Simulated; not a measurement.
# TiH: two normal modes frozen in, part 2 of 2

How does the energy of TiH (Fm-3m, No. 225; 2 atoms in the cell) change over two coordinates at once? A grid of runs gives the map.

DFT LDA, scalar-relativistic, plane waves, PAW. Earlier steps stand in the parts before.

### 5 The same system, input altered

File input.yaml:

```yaml
crystal:
  lattice:
    - [0.0, 2.0516219871, 2.0516219871]
    - [2.0516219871, 0.0, 2.0516219871]
    - [2.0516219871, 2.0516219871, 0.0]
  atoms:
    - { symbol: Ti, position: [0.0, 0.0, 0.0] }
    - { symbol: H, position: [0.5, 0.5, 0.5] }
basis:
  ecutwfc: "50 eV"
kpoints:
  mp_grid: { grid: [18, 18, 18] }
hamiltonian:
  xc: lda
scf:
  occupations: { method: gaussian, width: 0.15 }
  max_iter: 50
output:
  forces: true
  eigenvalues: true
  stress: true
```

Launch:

```bash
$ dft run input.yaml --threads 1 --pin off --max-ram 2048MiB --backend cpu --events-out ev --progress --plain --runs-dir out
```

Standard output (excerpt; [...] marks lines left out):

```text
Warning: basis.ecutwfc = 50 eV is below the records' recommended 420 eV, and the density's cutoff is lower with it unless basis.ecutrho_ratio is high enough to keep the records' density cutoff: compare with a run at a higher cutoff
Warning: RAYON_NUM_THREADS=1 ignored (pool sized by the plan → 1); use --threads N
[...]
Pseudopotentials: kind: paw
Pseudopotential: Ti, paw, valence charge 12, recommended cutoff 420 eV (normal), Ti.paw
Pseudopotential: H, paw, valence charge 1, recommended cutoff 420 eV (normal), H.paw
Functional definition: SPW92
[...]
Entropy (-TS):   -0.008927 eV (-4.463 meV/atom)
Fermi energy:    24.739081 eV
[...]
--- Forces (eV/Å), atoms counted from 1 ---
  atom   1  Ti    -0.00000000     0.00000000    -0.00000000
  atom   2  H      0.00000000    -0.00000000     0.00000000
[...]
--- Stress (GPa, compression-positive) ---
    -2322.247714       0.000000       0.000000
        0.000000   -2322.247714      -0.000000
       -0.000000       0.000000   -2322.247714
  P = ⅓ Tr σ = -2322.2477 GPa (-23222.477 kbar)
--- Band table (eV; the first three rows and the last of 195) ---
  k-point 0: bands = ["-82.3827", "-13.4190", "-13.4190", "-13.4190", "11.2875", "26.6248", "26.6248", "26.6248", "28.7767", "28.7767", "35.1856"]
[...]
```

It took 0.48 s on 1 thread of AMD EPYC 9R45 (Zen 5), shared host; peak memory 0.31 GiB.

### 6 A look at that input

This run ends as converged, with warnings (cutoff below recommended). It gives a pressure of -2322 GPa, far from the sound run.

The suspect setting: basis.ecutwfc is 50 eV. With so few plane waves the basis is incomplete by a wide margin. The potentials' recommended cutoff is 420 eV.

To undo it: set basis.ecutwfc to 520.0.

| run | ending | energy change | pressure (GPa) | gap (eV) | force (eV/Å) | cycles | time |
| --- | --- | --- | --- | --- | --- | --- | --- |
| step 4 | converged | 0 | 0.0 | 0.00 | 0.00 | 6 | 2 s |
| altered | converged | +146.93 eV/atom | -2322.2 | 0.00 | 0.00 | 7 | 0.48 s |

Changing the cutoff moves the energy by +146.93 eV/atom, and the pressure goes from 0.0 to -2322.2 GPa. The lower cutoff gives the higher energy: the smaller basis describes the state less well. The log warns that the cutoff is under what these potentials recommend, so the shift is basis error.

### 7 Zone-centre phonons by finite displacements

File input.yaml:

```yaml
crystal:
  lattice:
    - [0.0, 2.0516219871, 2.0516219871]
    - [2.0516219871, 0.0, 2.0516219871]
    - [2.0516219871, 2.0516219871, 0.0]
  atoms:
    - { symbol: Ti, position: [0.0, 0.0, 0.0] }
    - { symbol: H, position: [0.5, 0.5, 0.5] }
basis:
  ecutwfc: 520.0
kpoints:
  mp_grid: { grid: [18, 18, 18] }
hamiltonian:
  xc: lda
scf:
  occupations: { method: gaussian, width: 0.15 }
output:
  eigenvalues: true
phonons:
  method: fd
  supercell: [1, 1, 1]
  amplitude: 0.02
  eigenvectors: true
  dielectric: false
```

Launch:

```bash
$ dft run input.yaml --threads 1 --pin off --max-ram 2048MiB --backend cpu --events-out ev --progress --plain --runs-dir out
```

Standard output (excerpt; [...] marks lines left out):

```text
Warning: RAYON_NUM_THREADS=1 ignored (pool sized by the plan → 1); use --threads N
[...]
[... 4 set-up lines as earlier in the session ...]
[...]
Crystal: 2 atoms, lattice volume = 17.271 Å³
Basis set: ecut = 520 eV, 459 PW (Γ)
[...]
  ASR residual: 4.633e-5 → 0.000e0 eV/Å²; symmetrization residual: 1.388e-5 eV/Å²
  largest component of a force at the reference: 8.2e-31 eV/Å
  ASR residual per site (eV/Å²): 4.63e-5 1.08e-5
  Γ frequencies (cm⁻¹): 0.00 0.00 0.00 958.68 958.68 958.68
  density of states and harmonic sums: on the 26×26×26 q-mesh, interpolated from the force constants of a 1×1×1 supercell (no non-analytic term)
  largest difference from the sums on the solved wave vectors: F 4.52e-1 eV, S 7.10e-4 and C_V 2.58e-4 eV/K
[...]
```

Run time: 11 s. Hardware: 1 thread of AMD EPYC 9R45 (Zen 5), shared host; peak memory 0.53 GiB.

The modes, lowest first (cm⁻¹, without the LO–TO term): 1: 0, 2: 0, 3: 0, 4: 959, 5: 959, 6: 959. Three modes near zero are the rigid translations.

### 8 Setting up the map

The energy is mapped over two normal modes frozen in (zone-centre modes of the cell shown).

The axes are (1) amplitude of mode 4 (959 cm⁻¹), largest displacement: 11 values from −0.186 Å; (2) amplitude of mode 5 (959 cm⁻¹), largest displacement: 11 values from −0.186 Å.

Nothing else is relaxed (the cell and all other modes fixed). Energies count from the relaxed high-symmetry cell. Points are written as (first, second).

The patterns, per unit of each coordinate (Å):

| atom | x1 | y1 | z1 | x2 | y2 | z2 |
| --- | --- | --- | --- | --- | --- | --- |
| Ti1 | -0.021 | 0.000 | 0.000 | 0.000 | -0.021 | 0.000 |
| H2 | 1.000 | 0.000 | 0.000 | 0.000 | 1.000 | 0.000 |

Below, 8 of the grid's runs; all are launched alike.

### 9 Grid point (−0.112 Å, −0.037 Å)

File input.yaml:

```yaml
crystal:
  lattice:
    - [0.0, 2.0516219871, 2.0516219871]
    - [2.0516219871, 0.0, 2.0516219871]
    - [2.0516219871, 2.0516219871, 0.0]
  atoms:
    - { symbol: Ti, position: [-0.0003818299, 0.0003818299, 0.0007636598] }
    - { symbol: H, position: [0.5181319952, 0.4818680048, 0.4637360096] }
basis:
  ecutwfc: 520.0
kpoints:
  mp_grid: { grid: [18, 18, 18] }
hamiltonian:
  xc: lda
scf:
  occupations: { method: gaussian, width: 0.15 }
output:
  forces: true
  stress: true
  eigenvalues: true
```

Launch:

```bash
$ dft run input.yaml --threads 1 --pin off --max-ram 2048MiB --backend cpu --events-out ev --progress --plain --runs-dir out
```

Standard output (excerpt; [...] marks lines left out):

```text
Warning: RAYON_NUM_THREADS=1 ignored (pool sized by the plan → 1); use --threads N
[...]
[... 4 set-up lines as earlier in the session ...]
[...]
Crystal: 2 atoms, lattice volume = 17.271 Å³
Basis set: ecut = 520 eV, 459 PW (Γ)
[...]
  atom   1  Ti    -0.40253548    -0.11910368     0.00000000
  atom   2  H      0.40252737     0.11910199     0.00000000
[...]
--- Stress (GPa, compression-positive) ---
        2.768545      -0.130846       0.000000
       -0.130846      -0.290740       0.000000
        0.000000       0.000000      -0.663588
  P = ⅓ Tr σ = 0.6047 GPa (6.047 kbar)
--- Band table (eV; the first three rows and the last of 1550) ---
  k-point 0: bands = ["-41.7655", "-17.9459", "-17.9453", "-17.9452", "4.6265", "14.9464", "14.9473", "14.9555", "16.5059", "16.5197", "25.4082"]
[...]
```

It took 15 s on 1 thread of AMD EPYC 9R45 (Zen 5), shared host; peak memory 0.86 GiB.

Energy on the map's scale: 25 meV.

### 10 Point (−0.112 Å, −0.112 Å)

Edit input.yaml of step 9 so:

```diff
@@ -6,4 +6,4 @@
   atoms:
-    - { symbol: Ti, position: [-0.0003818299, 0.0003818299, 0.0007636598] }
-    - { symbol: H, position: [0.5181319952, 0.4818680048, 0.4637360096] }
+    - { symbol: Ti, position: [0.0, 0.0, 0.0011454897] }
+    - { symbol: H, position: [0.5, 0.5, 0.4456040144] }
 basis:
```

Launch:

```bash
$ dft run input.yaml --threads 1 --pin off --max-ram 2048MiB --backend cpu --events-out ev --progress --plain --runs-dir out
```

Standard output (excerpt; [...] marks lines left out):

```text
[...]
SCF converged after 6 iterations
Free energy (F): -2466.745745 eV
[...]
E sigma→0 (E₀):  -2466.734789 eV
Entropy (-TS):   -0.021911 eV (-10.955 meV/atom)
Fermi energy:    14.263545 eV
[...]
--- Forces (eV/Å), atoms counted from 1 ---
  atom   1  Ti    -0.38019241    -0.38019241     0.00000000
  atom   2  H      0.38018771     0.38018771     0.00000000
[...]
--- Stress (GPa, compression-positive) ---
        2.191964      -0.404674      -0.000000
       -0.404674       2.191964       0.000000
       -0.000000       0.000000      -1.172201
  P = ⅓ Tr σ = 1.0706 GPa (10.706 kbar)
--- Band table (eV; the first three rows and the last of 865) ---
  k-point 0: bands = ["-41.7682", "-17.9495", "-17.9482", "-17.9478", "4.6318", "14.9359", "14.9417", "14.9508", "16.4994", "16.5121", "25.3035"]
[...]
```

Wall time 8.2 s (1 thread of AMD EPYC 9R45 (Zen 5), shared host); peak memory 0.64 GiB.

That is 43 meV from the zero.

### 11 Grid point (−0.037 Å, −0.037 Å)

Edit input.yaml of step 10 so:

```diff
@@ -6,4 +6,4 @@
   atoms:
-    - { symbol: Ti, position: [0.0, 0.0, 0.0011454897] }
-    - { symbol: H, position: [0.5, 0.5, 0.4456040144] }
+    - { symbol: Ti, position: [0.0, 0.0, 0.0003818299] }
+    - { symbol: H, position: [0.5, 0.5, 0.4818680048] }
 basis:
```

Launch:

```bash
$ dft run input.yaml --threads 1 --pin off --max-ram 2048MiB --backend cpu --events-out ev --progress --plain --runs-dir out
```

Standard output (excerpt; [...] marks lines left out):

```text
[...]
SCF converged after 6 iterations
Free energy (F): -2466.784225 eV
[...]
E sigma→0 (E₀):  -2466.773316 eV
Entropy (-TS):   -0.021816 eV (-10.908 meV/atom)
Fermi energy:    14.277063 eV
[...]
--- Forces (eV/Å), atoms counted from 1 ---
  atom   1  Ti    -0.12650614    -0.12650614     0.00000000
  atom   2  H      0.12650336     0.12650336     0.00000000
[...]
--- Stress (GPa, compression-positive) ---
        0.250098      -0.042191      -0.000000
       -0.042191       0.250098       0.000000
        0.000000       0.000000      -0.130225
  P = ⅓ Tr σ = 0.1233 GPa (1.233 kbar)
--- Band table (eV; the first three rows and the last of 865) ---
  k-point 0: bands = ["-41.7630", "-17.9426", "-17.9425", "-17.9425", "4.6209", "14.9557", "14.9561", "14.9572", "16.5196", "16.5211", "25.5239"]
[...]
```

It took 7.9 s on 1 thread of AMD EPYC 9R45 (Zen 5), shared host; peak memory 0.62 GiB.

Energy on the map's scale: 4.8 meV.

### 12 The run at (−0.037 Å, 0.000 Å)

Edit input.yaml of step 11 so:

```diff
@@ -6,4 +6,4 @@
   atoms:
-    - { symbol: Ti, position: [0.0, 0.0, 0.0003818299] }
-    - { symbol: H, position: [0.5, 0.5, 0.4818680048] }
+    - { symbol: Ti, position: [-0.0001909149, 0.0001909149, 0.0001909149] }
+    - { symbol: H, position: [0.5090659976, 0.4909340024, 0.4909340024] }
 basis:
@@ -20 +20,5 @@
   eigenvalues: true
+  write_density: true
+  write_potential: true
+  elf: true
+  volumetric_format: npy
```

Launch:

```bash
$ dft run input.yaml --threads 1 --pin off --max-ram 2048MiB --backend cpu --events-out ev --progress --plain --runs-dir out
```

Standard output (excerpt; [...] marks lines left out):

```text
Warning: RAYON_NUM_THREADS=1 ignored (pool sized by the plan → 1); use --threads N
[...]
[... 4 set-up lines as earlier in the session ...]
[...]
Crystal: 2 atoms, lattice volume = 17.271 Å³
Basis set: ecut = 520 eV, 459 PW (Γ)
[...]
  atom   1  Ti    -0.12742809    -0.00000000     0.00000000
  atom   2  H      0.12742516    -0.00000000    -0.00000000
[...]
--- Stress (GPa, compression-positive) ---
        0.318250      -0.000000       0.000000
       -0.000000      -0.063021      -0.000000
        0.000000      -0.000000      -0.063021
  P = ⅓ Tr σ = 0.0641 GPa (0.641 kbar)
--- Band table (eV; the first three rows and the last of 480) ---
  k-point 0: bands = ["-41.7627", "-17.9422", "-17.9422", "-17.9422", "4.6202", "14.9568", "14.9568", "14.9578", "16.5205", "16.5220", "25.5393"]
[...]
```

It took 6.4 s on 1 thread of AMD EPYC 9R45 (Zen 5), shared host; peak memory 0.5 GiB.

Axes a, b and c in the maps are those of this run's conventional cell (a, b, c = 2.901, 2.901, 4.103 Å).

Density in a lattice plane of the grid's cell (edges 2.90 and 4.10 Å, at 0.000 of the third edge), which holds Ti and H.

Ten even steps from '0' (0.20 e/Å³) to '9' (10.22 e/Å³):
```
9863100000001368
6642000000000246
3210000000000012
0000000000000000
0000000000000000
0000000000000000
0000000000000000
0000000000000000
0000000000000000
1100000000000001
1000000000000000
0000000000000000
0000000000000000
0000000000000000
0000000000000000
0000000000000000
3210000000000012
6642000000000246
9863100000001368
9974100000001479
```
Columns run along the first of these edges and rows up along the second, over one cell in 16 and 20 even steps from the bottom left corner. Atoms in the plane (fractional): Ti at (0.00, 0.00), H at (0.00, 0.49).

ELF in the same plane.

Ten even steps from '0' (0.00) to '9' (0.99):
```
1256521222125652
4566421232124665
5554222444222455
2222124565421222
0011235666532110
2222345565543222
6554444444444455
9886433333334689
9997532222235799
9998532222235899
9998532222235899
9987543333345789
7665444444444566
2222345565543222
0111235666532111
2222124565421222
5554222444222455
4566421232124665
1256521222125652
0046521121125640
```
Columns run along the first of these edges and rows up along the second, over one cell in 16 and 20 even steps from the bottom left corner. Atoms in the plane (fractional): Ti at (0.00, 0.00), H at (0.00, 0.49).

Both are smooth fields of the valence electrons: close to the nuclei they are not physical.

Outside the cores ELF peaks at 0.99 at H; 0.65 between the atoms, 1.7 Å from Ti.

On the map this point reads 2.4 meV.

### 13 Point (−0.074 Å, −0.037 Å)

File input.yaml:

```yaml
crystal:
  lattice:
    - [0.0, 2.0516219871, 2.0516219871]
    - [2.0516219871, 0.0, 2.0516219871]
    - [2.0516219871, 2.0516219871, 0.0]
  atoms:
    - { symbol: Ti, position: [-0.0001909149, 0.0001909149, 0.0005727448] }
    - { symbol: H, position: [0.5090659976, 0.4909340024, 0.4728020072] }
basis:
  ecutwfc: 520.0
kpoints:
  mp_grid: { grid: [18, 18, 18] }
hamiltonian:
  xc: lda
scf:
  occupations: { method: gaussian, width: 0.15 }
output:
  forces: true
  stress: true
  eigenvalues: true
```

Launch:

```bash
$ dft run input.yaml --threads 1 --pin off --max-ram 2048MiB --backend cpu --events-out ev --progress --plain --runs-dir out
```

Standard output (excerpt; [...] marks lines left out):

```text
[...]
SCF converged after 6 iterations
Free energy (F): -2466.776935 eV
[...]
E sigma→0 (E₀):  -2466.766017 eV
Entropy (-TS):   -0.021836 eV (-10.918 meV/atom)
Fermi energy:    14.274553 eV
[...]
--- Forces (eV/Å), atoms counted from 1 ---
  atom   1  Ti    -0.25877162    -0.12373587     0.00000000
  atom   2  H      0.25876602     0.12373355     0.00000000
[...]
--- Stress (GPa, compression-positive) ---
        1.191727      -0.085439       0.000000
       -0.085439       0.046364       0.000000
        0.000000       0.000000      -0.331133
  P = ⅓ Tr σ = 0.3023 GPa (3.023 kbar)
--- Band table (eV; the first three rows and the last of 1550) ---
  k-point 0: bands = ["-41.7639", "-17.9439", "-17.9435", "-17.9435", "4.6230", "14.9522", "14.9529", "14.9565", "16.5148", "16.5204", "25.4790"]
[...]
```

Wall time 14 s (1 thread of AMD EPYC 9R45 (Zen 5), shared host); peak memory 0.86 GiB.

Energy on the map's scale: 12 meV.

### 14 Grid point (−0.112 Å, −0.074 Å)

Edit input.yaml of step 13 so:

```diff
@@ -6,4 +6,4 @@
   atoms:
-    - { symbol: Ti, position: [-0.0001909149, 0.0001909149, 0.0005727448] }
-    - { symbol: H, position: [0.5090659976, 0.4909340024, 0.4728020072] }
+    - { symbol: Ti, position: [-0.0001909149, 0.0001909149, 0.0009545747] }
+    - { symbol: H, position: [0.5090659976, 0.4909340024, 0.454670012] }
 basis:
```

Launch:

```bash
$ dft run input.yaml --threads 1 --pin off --max-ram 2048MiB --backend cpu --events-out ev --progress --plain --runs-dir out
```

Standard output (excerpt; [...] marks lines left out):

```text
[...]
SCF converged after 6 iterations
Free energy (F): -2466.757553 eV
[...]
E sigma→0 (E₀):  -2466.746610 eV
Entropy (-TS):   -0.021885 eV (-10.943 meV/atom)
Fermi energy:    14.267796 eV
[...]
--- Forces (eV/Å), atoms counted from 1 ---
  atom   1  Ti    -0.39417141    -0.24393310     0.00000000
  atom   2  H      0.39416485     0.24392987     0.00000000
[...]
--- Stress (GPa, compression-positive) ---
        2.551254      -0.264703       0.000000
       -0.264703       0.637660       0.000000
        0.000000       0.000000      -0.855186
  P = ⅓ Tr σ = 0.7779 GPa (7.779 kbar)
--- Band table (eV; the first three rows and the last of 1550) ---
  k-point 0: bands = ["-41.7665", "-17.9473", "-17.9464", "-17.9461", "4.6285", "14.9425", "14.9456", "14.9533", "16.5042", "16.5162", "25.3676"]
[...]
```

Wall time 15 s (1 thread of AMD EPYC 9R45 (Zen 5), shared host); peak memory 0.86 GiB.

Energy on the map's scale: 31 meV.

### 15 Grid point (−0.074 Å, 0.000 Å)

Edit input.yaml of step 14 so:

```diff
@@ -6,4 +6,4 @@
   atoms:
-    - { symbol: Ti, position: [-0.0001909149, 0.0001909149, 0.0009545747] }
-    - { symbol: H, position: [0.5090659976, 0.4909340024, 0.454670012] }
+    - { symbol: Ti, position: [-0.0003818299, 0.0003818299, 0.0003818299] }
+    - { symbol: H, position: [0.5181319952, 0.4818680048, 0.4818680048] }
 basis:
```

Launch:

```bash
$ dft run input.yaml --threads 1 --pin off --max-ram 2048MiB --backend cpu --events-out ev --progress --plain --runs-dir out
```

Standard output (excerpt; [...] marks lines left out):

```text
Warning: RAYON_NUM_THREADS=1 ignored (pool sized by the plan → 1); use --threads N
[...]
[... 4 set-up lines as earlier in the session ...]
[...]
Crystal: 2 atoms, lattice volume = 17.271 Å³
Basis set: ecut = 520 eV, 459 PW (Γ)
[...]
  atom   1  Ti    -0.26061972    -0.00000000    -0.00000000
  atom   2  H      0.26061381    -0.00000000     0.00000000
[...]
--- Stress (GPa, compression-positive) ---
        1.261570       0.000000       0.000000
       -0.000000      -0.265094       0.000000
        0.000000       0.000000      -0.265094
  P = ⅓ Tr σ = 0.2438 GPa (2.438 kbar)
--- Band table (eV; the first three rows and the last of 480) ---
  k-point 0: bands = ["-41.7636", "-17.9434", "-17.9432", "-17.9432", "4.6223", "14.9534", "14.9534", "14.9573", "16.5153", "16.5216", "25.4938"]
[...]
```

Run time: 4.4 s. Hardware: 1 thread of AMD EPYC 9R45 (Zen 5), shared host; peak memory 0.51 GiB.

On the map this point reads 10 meV.

### 16 Point (−0.074 Å, −0.074 Å)

Edit input.yaml of step 15 so:

```diff
@@ -6,4 +6,4 @@
   atoms:
-    - { symbol: Ti, position: [-0.0003818299, 0.0003818299, 0.0003818299] }
-    - { symbol: H, position: [0.5181319952, 0.4818680048, 0.4818680048] }
+    - { symbol: Ti, position: [0.0, 0.0, 0.0007636598] }
+    - { symbol: H, position: [0.5, 0.5, 0.4637360096] }
 basis:
```

Launch:

```bash
$ dft run input.yaml --threads 1 --pin off --max-ram 2048MiB --backend cpu --events-out ev --progress --plain --runs-dir out
```

Standard output (excerpt; [...] marks lines left out):

```text
[...]
SCF converged after 6 iterations
Free energy (F): -2466.769803 eV
[...]
E sigma→0 (E₀):  -2466.758876 eV
Entropy (-TS):   -0.021854 eV (-10.927 meV/atom)
Fermi energy:    14.272043 eV
[...]
--- Forces (eV/Å), atoms counted from 1 ---
  atom   1  Ti    -0.25321790    -0.25321790     0.00000000
  atom   2  H      0.25321337     0.25321337     0.00000000
[...]
--- Stress (GPa, compression-positive) ---
        0.982972      -0.172963      -0.000000
       -0.172963       0.982972       0.000000
        0.000000       0.000000      -0.528542
  P = ⅓ Tr σ = 0.4791 GPa (4.791 kbar)
--- Band table (eV; the first three rows and the last of 865) ---
  k-point 0: bands = ["-41.7649", "-17.9452", "-17.9446", "-17.9444", "4.6250", "14.9485", "14.9507", "14.9548", "16.5120", "16.5179", "25.4358"]
[...]
```

It took 8.1 s on 1 thread of AMD EPYC 9R45 (Zen 5), shared host; peak memory 0.63 GiB.

Energy on the map's scale: 19 meV.

### 17 Energy over the grid

21 points were computed, 100 more follow by symmetry. Energies in meV, from the relaxed high-symmetry cell:

| amplitude of mode 5 (959 cm⁻¹), largest displacement (Å) ↓, amplitude of mode 4 (959 cm⁻¹), largest displacement (Å) → | −0.186 | −0.149 | −0.112 | −0.074 | −0.037 | 0.000 | 0.037 | 0.074 | 0.112 | 0.149 | 0.186 |
| --- | --- | --- | --- | --- | --- | --- | --- | --- | --- | --- | --- |
| 0.186 | 120 | 99 | 84 | 74 | 68 | 66 | 68 | 74 | 84 | 99 | 120 |
| 0.149 | 99 | 77 | 61 | 49 | 43 | 41 | 43 | 49 | 61 | 77 | 99 |
| 0.112 | 84 | 61 | 43 | 31 | 25 | 22 | 25 | 31 | 43 | 61 | 84 |
| 0.074 | 74 | 49 | 31 | 19 | 12 | 10 | 12 | 19 | 31 | 49 | 74 |
| 0.037 | 68 | 43 | 25 | 12 | 5 | 2 | 5 | 12 | 25 | 43 | 68 |
| 0.000 | 66 | 41 | 22 | 10 | 2 | 0 | 2 | 10 | 22 | 41 | 66 |
| −0.037 | 68 | 43 | 25 | 12 | 5 | 2 | 5 | 12 | 25 | 43 | 68 |
| −0.074 | 74 | 49 | 31 | 19 | 12 | 10 | 12 | 19 | 31 | 49 | 74 |
| −0.112 | 84 | 61 | 43 | 31 | 25 | 22 | 25 | 31 | 43 | 61 | 84 |
| −0.149 | 99 | 77 | 61 | 49 | 43 | 41 | 43 | 49 | 61 | 77 | 99 |
| −0.186 | 120 | 99 | 84 | 74 | 68 | 66 | 68 | 74 | 84 | 99 | 120 |

The largest force on an atom (eV/Å) at each point:

```csv
"amplitude of mode 5 (959 cm⁻¹), largest displacement (Å) ↓, amplitude of mode 4 (959 cm⁻¹), largest displacement (Å) →",−0.186,−0.149,−0.112,−0.074,−0.037,0.000,0.037,0.074,0.112,0.149,0.186
0.186,0.90,0.83,0.79,0.76,0.76,0.75,0.76,0.76,0.79,0.83,0.90
0.149,0.83,0.72,0.64,0.60,0.57,0.57,0.57,0.60,0.64,0.72,0.83
0.112,0.79,0.64,0.54,0.46,0.42,0.41,0.42,0.46,0.54,0.64,0.79
0.074,0.76,0.60,0.46,0.36,0.29,0.26,0.29,0.36,0.46,0.60,0.76
0.037,0.76,0.57,0.42,0.29,0.18,0.13,0.18,0.29,0.42,0.57,0.76
0.000,0.75,0.57,0.41,0.26,0.13,0.00,0.13,0.26,0.41,0.57,0.75
−0.037,0.76,0.57,0.42,0.29,0.18,0.13,0.18,0.29,0.42,0.57,0.76
−0.074,0.76,0.60,0.46,0.36,0.29,0.26,0.29,0.36,0.46,0.60,0.76
−0.112,0.79,0.64,0.54,0.46,0.42,0.41,0.42,0.46,0.54,0.64,0.79
−0.149,0.83,0.72,0.64,0.60,0.57,0.57,0.57,0.60,0.64,0.72,0.83
−0.186,0.90,0.83,0.79,0.76,0.76,0.75,0.76,0.76,0.79,0.83,0.90
```

### 18 Results

The summary covers parts 1 to 2. Changes of volume or cell count from the first structure of part 1.

| quantity | value |
| --- | --- |
| relaxed cell (conventional) | a = 4.103 Å, b = 4.103 Å, c = 4.103 Å, α = 90.00°, β = 90.00°, γ = 90.00° |
| space group (0.01 Å) | Fm-3m (No. 225) |
| volume | 8.64 Å³/atom |
| lowest point | (0.000 Å, 0.000 Å), 0 meV |
| highest computed point | (−0.186 Å, −0.186 Å), 120 meV above the lowest |
| modes | 6 from 0 to 959 cm⁻¹ |
| largest force on an atom (eV/Å) | 0.00 at (0.000 Å, 0.000 Å) to 0.90 at (−0.186 Å, −0.186 Å); 0.00 at the lowest point |
| time for all points | 3.6 min on 1 thread, shared host |
| step 5, run with ecutwfc 50 eV (against step 4) | converged, 7 SCF cycles; not a sound result |

**Reading.** The relaxed volume is 5.4 % smaller than at the start. No mode of this cell is imaginary beyond 10 cm⁻¹; other wave vectors were not probed. The lowest computed point is at (0.000 Å, 0.000 Å), which is the relaxed high-symmetry cell itself. No other kind of well shows on this grid. The highest computed point, (−0.186 Å, −0.186 Å), lies 120 meV above the lowest. Round the minimum the two coordinates are nearly uncoupled.
